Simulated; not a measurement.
# AlGaN2: energy over two strains, part 3 of 4

How does the energy of AlGaN₂ (P-4m2, No. 115; 4 atoms in the cell) change over two coordinates at once? A grid of runs gives the map.

DFT PBEsol, scalar-relativistic, plane waves, PAW. Earlier steps stand in the parts before.

### Step 11. Grid point (−11.0 %, 3.0 %)

input.yaml

```yaml
crystal:
  lattice:
    - [3.2369453576, -0.1728465968, -0.1728465968]
    - [-0.1728465968, 3.2369453576, -0.1728465968]
    - [-0.2432559495, -0.2432559495, 4.5555205079]
  atoms:
    - { symbol: Al, position: [0.5, 0.5, 0.5] }
    - { symbol: Ga, position: [0.0, 0.0, 0.0] }
    - { symbol: "N", position: [0.5, 0.0, 0.7396108492] }
    - { symbol: "N", position: [0.0, 0.5, 0.2603891508] }
basis:
  ecutwfc: 520.0
kpoints:
  mp_grid: { grid: [8, 8, 6] }
hamiltonian:
  xc: pbesol
  pseudopotentials: { kind: paw, paw: { folder: soft_1 } }
scf:
  occupations: { method: gaussian, width: 0.05 }
output:
  forces: true
  stress: true
  eigenvalues: true
relax:
  adjacent_minimum: "off"
  f_tol: 0.01
  max_steps: 30
```

Started as:

```
> dft run input.yaml --threads 1 --pin off --max-ram 2048MiB --backend cpu --events-out ev --progress --plain --runs-dir out
```

The log of the run:

```text
Warning: <dir> the record states the generating functional pbe (its physics header spells it `PBE`), which answers neither for hamiltonian.xc's functional nor for the pbesol family's — results may be inconsistent (PPs are generated against a specific XC)
Warning: <dir> the record states the generating functional pbe (its physics header spells it `PBE`), which answers neither for hamiltonian.xc's functional nor for the pbesol family's — results may be inconsistent (PPs are generated against a specific XC)
Warning: <dir> the record states the generating functional pbe (its physics header spells it `PBE`), which answers neither for hamiltonian.xc's functional nor for the pbesol family's — results may be inconsistent (PPs are generated against a specific XC)
Warning: output.stress: scf.convergence.dr2_threshold = 1e-7 eV (the SCF's general default) is looser than the 4e-10 eV advised for a printed stress (1e-10 eV for each atom of the cell: 4). What an SCF threshold leaves in a stress goes as its square root, and in the free energy as the threshold itself, and one threshold admits the most on a small cell: of the crystals measured, under no hybrid functional and no lock of the moments, on runs that ended without the residual-converged pass, on stresses that held no estimate of that error, the worst erred by over 100 MPa in a component at 1e-7 eV an atom and by under 5 at 1e-10. Every solve of this run answers to scf.convergence.dr2_threshold, and the tensor of one is reported: a single SCF on the reported geometry and on this run's grids (its basis.xc_grid and basis.ecutrho_ratio typed), with scf.convergence.dr2_threshold at 4e-10 eV or tighter, prints it and tightens no other solve. Else set scf.convergence.dr2_threshold to 4e-10 eV or tighter. The threshold is an SCF's pass mark: one that does not reach it within its budget of iterations ends unconverged, or closes short of it on a stop that the run arms, and scf.convergence.dr2_threshold's page says what that costs each kind of run
Warning: RAYON_NUM_THREADS=1 ignored (pool sized by the plan → 1); use --threads N
Engine: dft, aarch64-unknown-linux-gnu
Pseudopotentials: kind: paw
Pseudopotential: Al, paw, valence charge 3, recommended cutoff 420 eV (normal), <dir>
Pseudopotential: Ga, paw, valence charge 13, recommended cutoff 420 eV (normal), <dir>
Pseudopotential: N, paw, valence charge 5, recommended cutoff 420 eV (normal), <dir>
Functional definition: PBEsol
  exchange = pbesol_x
  correlation = pbesol_c
Crystal: 4 atoms, lattice volume = 47.309 Å³
Basis set: ecut = 520 eV, 1251 PW (Γ), exchange–correlation on 50×50×72 points (8 copies of the dense FFT grid, shifted against one another)
Bands: 17, of which v1, the nominal top of the filled ones, is band 13 counted from 1 (12 counted from 0)
Symmetry: 2 space group operations
Space group: C2 (ITA 5), of the structure as read, at distance tolerance 3.6e-5 Å
k-points: 114 of 384 (time reversal used)
Non-local potential: Al, projectors of the file, l = 0: 2, l = 1: 2, l = 2: 1
Non-local potential: Ga, projectors of the file, l = 0: 2, l = 1: 2, l = 2: 3, l = 3: 1
Non-local potential: N, projectors of the file, l = 0: 2, l = 1: 2, l = 2: 1
PAW form: soft (Blöchl's): semilocal exchange-correlation on the pseudo side does not see the compensation charge
PAW frozen core: Al, regenerated for the run's functional, and the local potential with it (the file was generated under x = pbe(κ = 0.804, μ = 0.2195149727645171), c = pbe(β = 0.06672455060314922))
PAW frozen core: Ga, regenerated for the run's functional, and the local potential with it (the file was generated under x = pbe(κ = 0.804, μ = 0.2195149727645171), c = pbe(β = 0.06672455060314922))
PAW frozen core: N, regenerated for the run's functional, and the local potential with it (the file was generated under x = pbe(κ = 0.804, μ = 0.2195149727645171), c = pbe(β = 0.06672455060314922))
PAW one-centre angular grid: Al, 110 points (default); XC on 64 Gauss nodes
PAW one-centre angular grid: Ga, 590 points (default); XC on 64 Gauss nodes
PAW one-centre angular grid: N, 110 points (default); XC on 64 Gauss nodes
Initial density: superposition of atomic densities (chi_scale 0.1, normalization cell, long waves kept (reshape's long-wave potential 0.06 eV rms))
Initial wavefunctions: pseudopotential atomic-orbital guess
Functional: x = pbesol(κ = 0.804, μ = 0.12345679012345678), c = pbesol(β = 0.046)
SCF iter   1: F=—  HF=-5029.569006 eV  |F-HF|=—  |Δ(HF+E_count)|=         —  Δρ=1.09e-1  dr2=5.63e0  ethr=3.10e-3  ⟨swp⟩=5.7  Hψ=9604  notcnv=0
preconditioner: auto → none  [insulator: Δε(μ)=2.394 eV  Ē_g=15.665 eV  σ=0.050 eV  W_gap=1.00  n_scr=10 (ndim 8)  ℏωp=27.5 eV  f_vac=0.000  D(μ)=0.00/eV (n_scr^D=0)  ε∞_Penn≈4.1]
SCF iter   2: F=—  HF=-5027.991806 eV  |F-HF|=—  |Δ(HF+E_count)|=    1.58e0  Δρ=3.48e-2  dr2=3.63e-1  ethr=3.10e-3  ⟨swp⟩=2.6  Hψ=4881  notcnv=0
SCF iter   3: F=—  HF=-5027.882322 eV  |F-HF|=—  |Δ(HF+E_count)|=   1.09e-1  Δρ=1.24e-2  dr2=3.32e-2  ethr=1.40e-3  ⟨swp⟩=3.0  Hψ=3849  notcnv=0
SCF iter   4: F=—  HF=-5027.874583 eV  |F-HF|=—  |Δ(HF+E_count)|=   7.74e-3  Δρ=2.60e-3  dr2=2.76e-3  ethr=1.28e-4  ⟨swp⟩=2.0  Hψ=3899  notcnv=0
SCF iter   5: F=—  HF=-5027.872371 eV  |F-HF|=—  |Δ(HF+E_count)|=   2.21e-3  Δρ=3.76e-4  dr2=3.31e-5  ethr=1.06e-5  ⟨swp⟩=2.0  Hψ=3838  notcnv=0
SCF iter   6: F=—  HF=-5027.872390 eV  |F-HF|=—  |Δ(HF+E_count)|=   1.89e-5  Δρ=1.06e-4  dr2=4.02e-6  ethr=9.62e-9  ⟨swp⟩=6.2  Hψ=10380  notcnv=0
SCF iter   7: F=-5027.872390 eV  HF=-5027.872390 eV  |F-HF|=1.11e-8  |Δ(HF+E_count)|=   2.93e-7  Δρ=1.57e-5  dr2=7.20e-8  ethr=9.62e-9  ⟨swp⟩=5.1  Hψ=8807  notcnv=0
SCF 1 converged in 7 iterations: F = -5027.872390 eV  dr2 = 7.20e-8
relax step   1: F+E_penalty+E_count = -5027.87238989 eV  Δ(F+E_penalty+E_count) = +0.000e0 eV  max|allowed force component| = 6.542e-1 eV/Å  Δτ_max = 0.0000 Å  (7 SCF iters, dr2 threshold 2.50e-6 eV, accepted)
Initial density: handed on by an earlier stage of this run
Initial wavefunctions: those handed on with the density
iter 1 solved again at ethr=1.16e-5 eV; its pass at ethr=3.10e-3 eV (dr2=3.00e-3 eV) is discarded
SCF iter   1: F=—  HF=-5027.899163 eV  |F-HF|=—  |Δ(HF+E_count)|=         —  Δρ=3.85e-3  dr2=3.04e-3  ethr=1.16e-5  ⟨swp⟩=1.0  Hψ=7117  notcnv=0
preconditioner: auto → none  [insulator: Δε(μ)=1.193 eV  Ē_g=14.768 eV  σ=0.050 eV  W_gap=1.00  n_scr=10 (ndim 8)  ℏωp=27.5 eV  f_vac=0.000  D(μ)=0.00/eV (n_scr^D=0)  ε∞_Penn≈4.5]
SCF iter   2: F=—  HF=-5027.898198 eV  |F-HF|=—  |Δ(HF+E_count)|=   9.66e-4  Δρ=1.53e-3  dr2=3.43e-4  ethr=1.16e-5  ⟨swp⟩=2.4  Hψ=3435  notcnv=0
SCF iter   3: F=—  HF=-5027.898177 eV  |F-HF|=—  |Δ(HF+E_count)|=   2.06e-5  Δρ=2.16e-4  dr2=7.58e-6  ethr=1.32e-6  ⟨swp⟩=3.0  Hψ=3840  notcnv=0
iter 4 did not close the SCF: its close was put off for the readings that it lacked (scf_convergence_deferred on its scf_iter line)
SCF iter   4: F=-5027.898187 eV  HF=-5027.898187 eV  |F-HF|=7.93e-7  |Δ(HF+E_count)|=   1.02e-5  Δρ=4.64e-5  dr2=9.45e-7  ethr=2.92e-8  ⟨swp⟩=2.0  Hψ=3411  notcnv=0
iter 5 did not close the SCF: its close was put off for the readings that it lacked (scf_convergence_deferred on its scf_iter line)
SCF iter   5: F=-5027.898187 eV  HF=-5027.898187 eV  |F-HF|=2.59e-7  |Δ(HF+E_count)|=   5.84e-8  Δρ=2.26e-5  dr2=1.54e-7  ethr=3.63e-9  ⟨swp⟩=2.0  Hψ=3413  notcnv=0
SCF iter   6: F=-5027.898187 eV  HF=-5027.898187 eV  |F-HF|=1.97e-9  |Δ(HF+E_count)|=   7.72e-8  Δρ=4.40e-6  dr2=5.28e-9  ethr=5.93e-10  ⟨swp⟩=1.2  Hψ=5821  notcnv=0
SCF 2 converged in 6 iterations: F = -5027.898187 eV  dr2 = 5.28e-9
relax step   2: F+E_penalty+E_count = -5027.89818740 eV  Δ(F+E_penalty+E_count) = -2.580e-2 eV  max|allowed force component| = 4.362e-1 eV/Å  Δτ_max = 0.0171 Å  (6 SCF iters, dr2 threshold 2.68e-5 eV, accepted)
SCF iter   1: F=—  HF=-5027.928094 eV  |F-HF|=—  |Δ(HF+E_count)|=         —  Δρ=6.52e-3  dr2=1.09e-2  ethr=4.28e-4  ⟨swp⟩=4.0  Hψ=6989  notcnv=0
preconditioner: auto → none  [insulator: Δε(μ)=1.049 eV  Ē_g=14.740 eV  σ=0.050 eV  W_gap=1.00  n_scr=10 (ndim 8)  ℏωp=27.5 eV  f_vac=0.000  D(μ)=0.00/eV (n_scr^D=0)  ε∞_Penn≈4.5]
SCF iter   2: F=—  HF=-5027.924487 eV  |F-HF|=—  |Δ(HF+E_count)|=   3.61e-3  Δρ=2.40e-3  dr2=9.77e-4  ethr=4.19e-5  ⟨swp⟩=3.0  Hψ=4737  notcnv=0
SCF iter   3: F=—  HF=-5027.924455 eV  |F-HF|=—  |Δ(HF+E_count)|=   3.24e-5  Δρ=4.42e-4  dr2=3.15e-5  ethr=3.76e-6  ⟨swp⟩=2.8  Hψ=3810  notcnv=0
iter 4 did not close the SCF: its close was put off for the readings that it lacked (scf_convergence_deferred on its scf_iter line)
SCF iter   4: F=-5027.924487 eV  HF=-5027.924491 eV  |F-HF|=3.61e-6  |Δ(HF+E_count)|=   3.59e-5  Δρ=8.84e-5  dr2=3.46e-6  ethr=1.21e-7  ⟨swp⟩=2.0  Hψ=3392  notcnv=0
iter 5 did not close the SCF: its close was put off for the readings that it lacked (scf_convergence_deferred on its scf_iter line)
SCF iter   5: F=-5027.924490 eV  HF=-5027.924491 eV  |F-HF|=6.85e-7  |Δ(HF+E_count)|=   3.65e-7  Δρ=4.22e-5  dr2=4.62e-7  ethr=1.33e-8  ⟨swp⟩=2.0  Hψ=3412  notcnv=0
SCF iter   6: F=-5027.924490 eV  HF=-5027.924490 eV  |F-HF|=1.17e-8  |Δ(HF+E_count)|=   1.92e-7  Δρ=8.59e-6  dr2=2.06e-8  ethr=1.78e-9  ⟨swp⟩=1.8  Hψ=6141  notcnv=0
SCF 3 converged in 6 iterations: F = -5027.924490 eV  dr2 = 2.06e-8
relax step   3: F+E_penalty+E_count = -5027.92449030 eV  Δ(F+E_penalty+E_count) = -2.630e-2 eV  max|allowed force component| = 6.759e-2 eV/Å  Δτ_max = 0.0272 Å  (6 SCF iters, dr2 threshold 1.19e-5 eV, accepted)
SCF iter   1: F=—  HF=-5027.924706 eV  |F-HF|=—  |Δ(HF+E_count)|=         —  Δρ=8.70e-4  dr2=3.59e-4  ethr=2.05e-5  ⟨swp⟩=2.4  Hψ=5247  notcnv=0
preconditioner: auto → none  [insulator: Δε(μ)=1.068 eV  Ē_g=14.748 eV  σ=0.050 eV  W_gap=1.00  n_scr=10 (ndim 8)  ℏωp=27.5 eV  f_vac=0.000  D(μ)=0.00/eV (n_scr^D=0)  ε∞_Penn≈4.5]
SCF iter   2: F=—  HF=-5027.924598 eV  |F-HF|=—  |Δ(HF+E_count)|=   1.08e-4  Δρ=3.45e-4  dr2=1.77e-5  ethr=1.38e-6  ⟨swp⟩=2.3  Hψ=3353  notcnv=0
SCF iter   3: F=—  HF=-5027.924606 eV  |F-HF|=—  |Δ(HF+E_count)|=   8.65e-6  Δρ=1.25e-4  dr2=1.88e-6  ethr=6.81e-8  ⟨swp⟩=2.5  Hψ=3500  notcnv=0
iter 4 did not close the SCF: its close was put off for the readings that it lacked (scf_convergence_deferred on its scf_iter line)
SCF iter   4: F=-5027.924607 eV  HF=-5027.924607 eV  |F-HF|=2.07e-7  |Δ(HF+E_count)|=   1.03e-6  Δρ=2.58e-5  dr2=1.36e-7  ethr=7.21e-9  ⟨swp⟩=2.3  Hψ=3294  notcnv=0
iter 5 did not close the SCF: its close was put off for the readings that it lacked (scf_convergence_deferred on its scf_iter line)
SCF iter   5: F=-5027.924607 eV  HF=-5027.924607 eV  |F-HF|=3.98e-9  |Δ(HF+E_count)|=   4.30e-8  Δρ=7.08e-6  dr2=1.01e-8  ethr=5.25e-10  ⟨swp⟩=2.0  Hψ=3405  notcnv=0
SCF iter   6: F=-5027.924607 eV  HF=-5027.924607 eV  |F-HF|=2.64e-11  |Δ(HF+E_count)|=  3.81e-10  Δρ=1.41e-6  dr2=4.27e-10  ethr=3.90e-11  ⟨swp⟩=1.8  Hψ=5998  notcnv=0
SCF 4 converged in 6 iterations: F = -5027.924607 eV  dr2 = 4.27e-10
relax step   4: F+E_penalty+E_count = -5027.92460734 eV  Δ(F+E_penalty+E_count) = -1.170e-4 eV  max|allowed force component| = 6.667e-2 eV/Å  Δτ_max = 0.0077 Å  (6 SCF iters, dr2 threshold 2.85e-7 eV, accepted)
SCF iter   1: F=—  HF=-5027.924922 eV  |F-HF|=—  |Δ(HF+E_count)|=         —  Δρ=3.98e-4  dr2=8.26e-5  ethr=2.92e-6  ⟨swp⟩=2.2  Hψ=5497  notcnv=0
preconditioner: auto → none  [insulator: Δε(μ)=1.074 eV  Ē_g=14.744 eV  σ=0.050 eV  W_gap=1.00  n_scr=10 (ndim 8)  ℏωp=27.5 eV  f_vac=0.000  D(μ)=0.00/eV (n_scr^D=0)  ε∞_Penn≈4.5]
SCF iter   2: F=—  HF=-5027.924904 eV  |F-HF|=—  |Δ(HF+E_count)|=   1.81e-5  Δρ=1.55e-4  dr2=3.37e-6  ethr=3.18e-7  ⟨swp⟩=2.2  Hψ=3300  notcnv=0
SCF iter   3: F=—  HF=-5027.924904 eV  |F-HF|=—  |Δ(HF+E_count)|=   5.92e-7  Δρ=6.11e-5  dr2=4.42e-7  ethr=1.29e-8  ⟨swp⟩=2.1  Hψ=3428  notcnv=0
iter 4 did not close the SCF: its close was put off for the readings that it lacked (scf_convergence_deferred on its scf_iter line)
SCF iter   4: F=-5027.924905 eV  HF=-5027.924905 eV  |F-HF|=6.14e-8  |Δ(HF+E_count)|=   2.47e-7  Δρ=1.22e-5  dr2=3.04e-8  ethr=1.70e-9  ⟨swp⟩=2.3  Hψ=3095  notcnv=0
iter 5 did not close the SCF: its close was put off for the readings that it lacked (scf_convergence_deferred on its scf_iter line)
SCF iter   5: F=-5027.924905 eV  HF=-5027.924905 eV  |F-HF|=2.54e-10  |Δ(HF+E_count)|=   1.69e-8  Δρ=3.11e-6  dr2=2.04e-9  ethr=1.17e-10  ⟨swp⟩=2.0  Hψ=3413  notcnv=0
SCF iter   6: F=-5027.924905 eV  HF=-5027.924905 eV  |F-HF|=1.09e-11  |Δ(HF+E_count)|=  2.73e-10  Δρ=5.30e-7  dr2=6.92e-11  ethr=7.84e-12  ⟨swp⟩=1.3  Hψ=5432  notcnv=0
SCF 5 converged in 6 iterations: F = -5027.924905 eV  dr2 = 6.92e-11
relax step   5: F+E_penalty+E_count = -5027.92490455 eV  Δ(F+E_penalty+E_count) = -2.972e-4 eV  max|allowed force component| = 2.791e-3 eV/Å  Δτ_max = 0.0035 Å  (6 SCF iters, dr2 threshold 2.78e-7 eV, accepted)
iter 1 solved again at ethr=1.00e-12 eV; its pass at ethr=3.10e-3 eV (dr2=9.64e-11 eV) is discarded
SCF iter   1: F=—  HF=-5027.924897 eV  |F-HF|=—  |Δ(HF+E_count)|=         —  Δρ=7.79e-7  dr2=9.88e-11  ethr=1.00e-12  ⟨swp⟩=2.7  Hψ=8223  notcnv=0
preconditioner: auto → none  [insulator: Δε(μ)=1.073 eV  Ē_g=14.745 eV  σ=0.050 eV  W_gap=1.00  n_scr=10 (ndim 8)  ℏωp=27.5 eV  f_vac=0.000  D(μ)=0.00/eV (n_scr^D=0)  ε∞_Penn≈4.5]
iter 2 did not close the SCF: its close was put off for the readings that it lacked (scf_convergence_deferred on its scf_iter line)
SCF iter   2: F=-5027.924905 eV  HF=-5027.924905 eV  |F-HF|=5.46e-12  |Δ(HF+E_count)|=   7.20e-6  Δρ=4.13e-7  dr2=3.10e-11  ethr=1.00e-12  ⟨swp⟩=2.0  Hψ=3420  notcnv=0
iter 3 did not close the SCF: its close was put off for the readings that it lacked (scf_convergence_deferred on its scf_iter line)
SCF iter   3: F=-5027.924905 eV  HF=-5027.924905 eV  |F-HF|=5.46e-12  |Δ(HF+E_count)|=  4.55e-12  Δρ=1.83e-7  dr2=4.70e-12  ethr=1.00e-12  ⟨swp⟩=1.0  Hψ=1938  notcnv=0
iter 4 did not close the SCF: its close was put off for the readings that it lacked (scf_convergence_deferred on its scf_iter line)
SCF iter   4: F=-5027.924905 eV  HF=-5027.924905 eV  |F-HF|=2.73e-12  |Δ(HF+E_count)|=  5.46e-12  Δρ=2.01e-8  dr2=1.19e-13  ethr=1.00e-12  ⟨swp⟩=1.0  Hψ=1938  notcnv=0
iter 5 did not close the SCF: its close was put off for the readings that it lacked (scf_convergence_deferred on its scf_iter line)
SCF iter   5: F=-5027.924905 eV  HF=-5027.924905 eV  |F-HF|=1.82e-12  |Δ(HF+E_count)|=  9.09e-13  Δρ=6.55e-9  dr2=1.24e-14  ethr=1.00e-12  ⟨swp⟩=1.0  Hψ=1938  notcnv=0
SCF iter   6: F=-5027.924905 eV  HF=-5027.924905 eV  |F-HF|=9.09e-13  |Δ(HF+E_count)|=    0.00e0  Δρ=3.73e-9  dr2=4.53e-15  ethr=1.00e-12  ⟨swp⟩=1.0  Hψ=4332  notcnv=0
SCF 6 converged in 6 iterations: F = -5027.924905 eV  dr2 = 4.53e-15
relax step   6: F+E_penalty+E_count = -5027.92490455 eV  Δ(F+E_penalty+E_count) = -1.091e-11 eV  max|allowed force component| = 2.786e-3 eV/Å  Δτ_max = 0.0000 Å  (6 SCF iters, accepted)
SCF converged after 6 iterations
Free energy (F): -5027.924905 eV
Harris-Foulkes:  -5027.924905 eV  (|F-HF|=9.09e-13)
Internal energy: -5027.924905 eV  (E = F + TS)
E sigma→0 (E₀):  -5027.924905 eV
Fermi energy:    8.515010 eV
--- Per-component energies (eV) ---
  E_band       = -24.399762
  E_kinetic    = 389.334100
  E_local      = -1973.966563  (includes V_loc(G=0)·N_el)
  E_nonlocal   = -9.357291
  E_hartree    = 1131.325511
  E_xc         = -216.906617
  E_vxc        = -234.059593  (∫ρ·V_xc dr)
  E_paw        = -2659.553653  (= ΣΔE_a)
  E_vpaw       = -459.001400  (= ΣTr[D̂ρ^β])
  E_aug_tail   = -0.000041  (compensation charges beyond the density's cutoff)
  E_ewald      = -1689.738666
  E_core_change = 0.938316  (= ΣΔE_core)
  E_smearing   = -0.000000  (= −TS)
  E_closure    = 0.000000  (closes the sum)
  Σ components = -5027.924905   (vs F -5027.924905, Δ=0.00e0)
--- Forces (eV/Å), atoms counted from 1 ---
  atom   1  Al     0.00086645    -0.00086645     0.00000000
  atom   2  Ga    -0.00035843     0.00035843    -0.00000000
  atom   3  N     -0.00105101    -0.00054300     0.00278597
  atom   4  N      0.00054300     0.00105101    -0.00278597
  max |Σ_I F_I| component: 2.22e-9 eV/Å
--- Stress (GPa, compression-positive) ---
      -13.734060       8.390564      17.009953
        8.390564     -13.734060      17.009953
       17.009949      17.009949      -9.124257
  P = ⅓ Tr σ = -12.1975 GPa (-121.975 kbar)
--- Band table (eV; the first three rows and the last of 114) ---
  k-point 0: bands = ["-7.6257", "-6.5788", "-5.8394", "-5.8021", "-5.7833", "-5.6753", "-4.2881", "2.0867", "5.2144", "5.2758", "6.8754", "6.9526", "7.9786", "9.0515", "10.6822", "14.4464", "16.0803"]
  k-point 1: bands = ["-7.5207", "-6.5819", "-5.8406", "-5.8031", "-5.7805", "-5.6745", "-4.5330", "2.3878", "5.3105", "5.3761", "6.3637", "6.8279", "7.6282", "9.7846", "10.9648", "14.5664", "16.0481"]
  k-point 2: bands = ["-7.2569", "-6.5973", "-5.8430", "-5.8050", "-5.7696", "-5.6697", "-5.0477", "3.0840", "5.4044", "5.5837", "5.7377", "6.5011", "7.0153", "11.0004", "11.5895", "14.7781", "15.8074"]
  k-point 113: bands = ["-6.6591", "-6.5466", "-5.8280", "-5.6871", "-5.6858", "-4.2536", "-4.1078", "2.1765", "2.8192", "3.8294", "4.1675", "4.6983", "4.7798", "12.6810", "12.9151", "15.2118", "16.7938"]
--- Relaxed structure (6 steps of the walk, 6 accepted, 0 SCFs on fresh bases) ---
  F+E_penalty+E_count = -5027.92490455 eV   max|allowed force component| = 2.786e-3 eV/Å
  atoms:
    - { symbol: Al, position: [0.5046940089536052, 0.4953059910463947, 0.5] }
    - { symbol: Ga, position: [0.009082085631664178, -0.009082085631664176, -3.053229752629384e-19] }
    - { symbol: N, position: [0.496378573541708, 0.010154668126977497, 0.7392079409384996] }
    - { symbol: N, position: [-0.01015466812697749, 0.5036214264582918, 0.26079205906150027] }
```

Run time: 60 s. Hardware: 1 thread of Arm Neoverse V2, shared host; peak memory 0.43 GiB.

The steps of the relaxation:

| step | E - E(step 1) (eV/cell) | largest force component (eV/Å) |
| --- | --- | --- |
| 1 | 0.0000 | 0.6542 |
| 2 | -0.0258 | 0.4362 |
| 3 | -0.0521 | 0.0676 |
| 4 | -0.0522 | 0.0667 |
| 5 | -0.0525 | 0.0028 |
| 6 | -0.0525 | 0.0028 |

Step 1 is the start.

That is 208 meV/atom from the zero.

### Step 12. The run at (11.0 %, 3.0 %)

input.yaml, as its differences from that of step 11:

```diff
@@ -2,5 +2,5 @@
   lattice:
-    - [3.2369453576, -0.1728465968, -0.1728465968]
-    - [-0.1728465968, 3.2369453576, -0.1728465968]
-    - [-0.2432559495, -0.2432559495, 4.5555205079]
+    - [3.2369453576, 0.1728465968, 0.1728465968]
+    - [0.1728465968, 3.2369453576, 0.1728465968]
+    - [0.2432559495, 0.2432559495, 4.5555205079]
   atoms:
```

Started as:

```
> dft run input.yaml --threads 1 --pin off --max-ram 2048MiB --backend cpu --events-out ev --progress --plain --runs-dir out
```

The log of the run, shortened:

```text
[...]
relax step   4: F+E_penalty+E_count = -5028.06441735 eV  Δ(F+E_penalty+E_count) = -1.932e-8 eV  max|allowed force component| = 8.967e-3 eV/Å  Δτ_max = 0.0000 Å  (6 SCF iters, accepted)
SCF converged after 6 iterations
Free energy (F): -5028.064417 eV
[...]
E sigma→0 (E₀):  -5028.064417 eV
Fermi energy:    8.307493 eV
[...]
--- Forces (eV/Å), atoms counted from 1 ---
[...]
  F+E_penalty+E_count = -5028.06441735 eV   max|allowed force component| = 8.967e-3 eV/Å
  atoms:
    - { symbol: Al, position: [0.4930361892441581, 0.5069638107558416, 0.49999999999999994] }
    - { symbol: Ga, position: [-0.008542266451261224, 0.008542266451261223, -6.191627034730786e-19] }
    - { symbol: N, position: [0.5061781246921442, -0.009327952514958646, 0.7390846131149966] }
    - { symbol: N, position: [0.009327952514958653, 0.49382187530785554, 0.2609153868850033] }
```

It took 42 s on 1 thread of Arm Neoverse V2, shared host; peak memory 0.43 GiB.

Energy on the map's scale: 173 meV/atom.

(Continued in part 4 of 4.)
